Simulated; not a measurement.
## Molecular dynamics of Cd$_{4}$H$_{7}$O$_{8}$, charge -1

The input (input.yaml):

```yaml
accuracy: low
crystal:
  lattice:
    - [-1.76524, 2.875046, 5.093777]
    - [1.789203, -2.826105, 5.093777]
    - [3.313067, 5.701151, 0.0]
  atoms:
    - { symbol: Cd, position: [0.17959182, 0.11446732, 0.01069946] }
    - { symbol: Cd, position: [0.33430495, 0.30597916, 0.51816518] }
    - { symbol: H, position: [0.14437543, 0.83327927, 0.51039685] }
    - { symbol: H, position: [0.13772442, 0.59976381, 0.2857701] }
    - { symbol: H, position: [0.40282032, 0.82870267, 0.25043588] }
    - { symbol: O, position: [0.17850927, 0.80734524, 0.63928507] }
    - { symbol: O, position: [0.17601943, 0.76794556, 0.15449445] }
    - { symbol: O, position: [0.07126265, 0.46837161, 0.32781965] }
    - { symbol: O, position: [0.52491389, 0.89637531, 0.29090042] }
    - { symbol: Cd, position: [0.62491858, 0.63138395, 0.4873161] }
    - { symbol: Cd, position: [0.89195982, 0.839834, -0.03533989] }
    - { symbol: H, position: [0.58036655, 0.36283979, 0.09664462] }
    - { symbol: H, position: [0.50506253, 0.47833768, 0.83596934] }
    - { symbol: H, position: [0.63148225, 0.07111524, 0.69626324] }
    - { symbol: H, position: [0.87824436, 0.37577458, 0.77719856] }
    - { symbol: O, position: [0.69230189, 0.28125761, 0.1850321] }
    - { symbol: O, position: [0.6282102, 0.38732856, 0.68164056] }
    - { symbol: O, position: [0.60394461, 0.96979611, 0.78717684] }
    - { symbol: O, position: [-0.00114841, 0.41120643, 0.83022992] }
total_charge: -1
basis:
  ecutwfc: 420.0
kpoints:
  mp_grid: { grid: [2, 2, 2] }
hamiltonian:
  xc: pbe
  dispersion: d3bj
scf:
  occupations: { method: fermi_dirac, width: 0.05 }
  lower_state_search: "off"
md:
  timestep: 0.5
  n_steps: 240
  ensemble: nvt_nose_hoover
  temperature: 1170.0
  initial_velocities: maxwell_boltzmann
  seed: 999846
  nose_hoover: { tau: 100.0, chain_length: 3 }
```

Command:

```bash
$ dft run input.yaml --threads 1 --pin off --max-ram 3072MiB --backend cpu --events-out ev --progress --plain --runs-dir out
```

It goes on from the last frame of an earlier run, with new velocities.

Output, in part (step lines):

```
md step     0: t =     0.00 fs  T =  1170.0 K  F+E_penalty+E_count = -37661.29415454 eV  E_kin = 2.722216 eV  conserved = -37658.57193897 eV  (13 SCF iters)
[... lines left out ...]
```

The steps, from the saved trajectory:

```csv
time (fs),T (K),potential energy less start (eV),conserved less start (meV/atom)
0.0,1170,0.000,0.00
4.0,1147,0.053,-0.01
8.0,935,0.555,0.37
12.0,1000,0.406,0.32
16.0,1042,0.309,0.20
20.0,1002,0.408,0.32
24.0,766,0.965,0.51
28.0,714,1.090,0.40
32.0,994,0.439,0.02
36.0,923,0.616,0.05
40.0,646,1.277,0.31
44.0,738,1.069,0.12
48.0,823,0.889,0.27
52.0,762,1.057,0.54
56.0,933,0.677,0.28
60.0,1062,0.400,0.05
64.0,992,0.593,0.20
68.0,1105,0.359,0.07
72.0,1140,0.315,0.23
76.0,960,0.778,0.57
80.0,986,0.752,0.54
84.0,1051,0.630,0.15
88.0,1081,0.600,0.14
92.0,1118,0.555,0.22
96.0,982,0.917,0.39
100.0,1052,0.796,0.32
104.0,1239,0.407,0.28
108.0,1041,0.920,0.38
112.0,958,1.159,0.53
116.0,1123,0.816,0.13
120.0,1081,0.958,0.13
```

All steps were run. The conserved energy stayed within 0.74 meV per atom of its start (net change 0.13 meV per atom), so the integration is sound. A run of 0.12 ps of so small a system gives no equilibrium averages. Limits of this set-up: coarse k mesh, low accuracy level, charged cell in a uniform background, uncorrected.

Mean squared displacements from the first frame to the last, about the centre of mass: Cd 0.16 Å², H 0.34 Å², O 0.16 Å².

Last frame:

```xyz
19
Lattice="-1.7652 2.8750 5.0938 1.7892 -2.8261 5.0938 3.3131 5.7012 0.0000" Properties=species:S:1:pos:R:3
Cd -0.023 0.175 1.416
Cd 1.725 3.022 3.509
H 3.451 1.281 5.206
H 1.497 -0.086 3.559
H 2.257 -0.280 6.716
O 3.158 2.230 5.213
O 1.453 -1.147 4.826
O 1.671 0.692 2.792
O 1.956 0.486 7.254
Cd 1.615 2.591 6.726
Cd -0.147 0.357 8.316
H -0.192 0.932 5.033
H 2.538 4.821 5.283
H 1.484 6.102 3.687
H 1.306 5.608 6.325
O -0.205 1.924 5.287
O 1.582 4.631 5.029
O 3.374 3.718 7.796
O 2.905 3.471 1.892
```

Run time: 17 min on 1 thread of Arm Neoverse V2, on a shared host, peak memory 0.58 GiB.
